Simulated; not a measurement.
# BAs: the cost of one run

Program: an electronic-structure code. Level of theory: DFT PBE, scalar-relativistic, plane waves, PAW. These are calculated values, not measurements.

2 further runs of the same task are left out: 1 that didn't finish, 1 set aside as unsound or not needed.

### 1 The structure to begin with

It takes space group R3m (No. 160, trigonal). The conventional cell has a = 3.392 Å, b = 3.392 Å, c = 33.456 Å, α = 90.00°, β = 90.00°, γ = 120.00°. B (site symmetry 3m) has 4 As at 2.08 Å as nearest neighbours. B (site symmetry 3m) is surrounded by 4 As at 2.08 to 2.10 Å. Around As (site symmetry 3m) lie 4 B at 2.08 to 2.10 Å. As (site symmetry 3m) has 4 B at 2.08 Å as nearest neighbours.

As a file:

```xyz
8
Lattice="1.6959 0.9791 11.1521 -1.6959 0.9791 11.1521 0.0000 -1.9583 11.1521" Properties=species:S:1:pos:R:3 pbc="T T T"
B     0.0000    0.0000    5.9238
B     0.0000    0.0000   25.4538
B     0.0000    0.0000   11.5030
B     0.0000    0.0000   19.8534
As    0.0000    0.0000   13.6013
As    0.0000    0.0000   21.9536
As    0.0000    0.0000    8.0040
As    0.0000    0.0000   27.5327
```

The cell was relaxed beforehand at this level, from a generated guess; it needn't be the stable form of this composition. At a tolerance of 0.02 Å it has space group R3m (No. 160); it has 13.89 Å³/atom, an uncorrected energy of -0.02 eV/atom over the elements and, on its mesh, gap 1.23 eV.

### 2 Point at V/V0 = 0.97

input.yaml reads:

```yaml
crystal:
  lattice:
    - [1.6787669725, 0.9692365635, 11.0394698778]
    - [-1.6787669725, 0.9692365635, 11.0394698778]
    - [0.0, -1.9384731269, 11.0394698778]
  atoms:
    - { symbol: B, position: [0.1770614572, 0.1770614572, 0.1770614572] }
    - { symbol: B, position: [0.7608063609, 0.7608063609, 0.7608063609] }
    - { symbol: B, position: [0.3438198377, 0.3438198377, 0.3438198377] }
    - { symbol: B, position: [0.5934107522, 0.5934107522, 0.5934107522] }
    - { symbol: As, position: [0.406537962, 0.406537962, 0.406537962] }
    - { symbol: As, position: [0.6561850912, 0.6561850912, 0.6561850912] }
    - { symbol: As, position: [0.2392366011, 0.2392366011, 0.2392366011] }
    - { symbol: As, position: [0.8229419376, 0.8229419376, 0.8229419376] }
basis:
  ecutwfc: 420
kpoints:
  mp_grid: { grid: [12, 12, 12] }
hamiltonian:
  xc: pbe
scf:
  occupations: { method: gaussian, width: 0.02 }
output:
  forces: true
  stress: true
  eigenvalues: true
  write_density: true
  write_potential: true
  elf: true
  volumetric_format: npy
relax:
  adjacent_minimum: "off"
  f_tol: 0.01
  max_steps: 30
  cell: { stress_tol: 0.1, fix: [volume] }
```

Command:

```sh
$ dft run input.yaml --threads 1 --pin off --max-ram 2560MiB --backend cpu --events-out ev --progress --plain --runs-dir out
```

What time and memory should one allow on 1 thread of Arm Neoverse V1, shared host?

About 5.1 min, with a peak of 0.84 GiB.
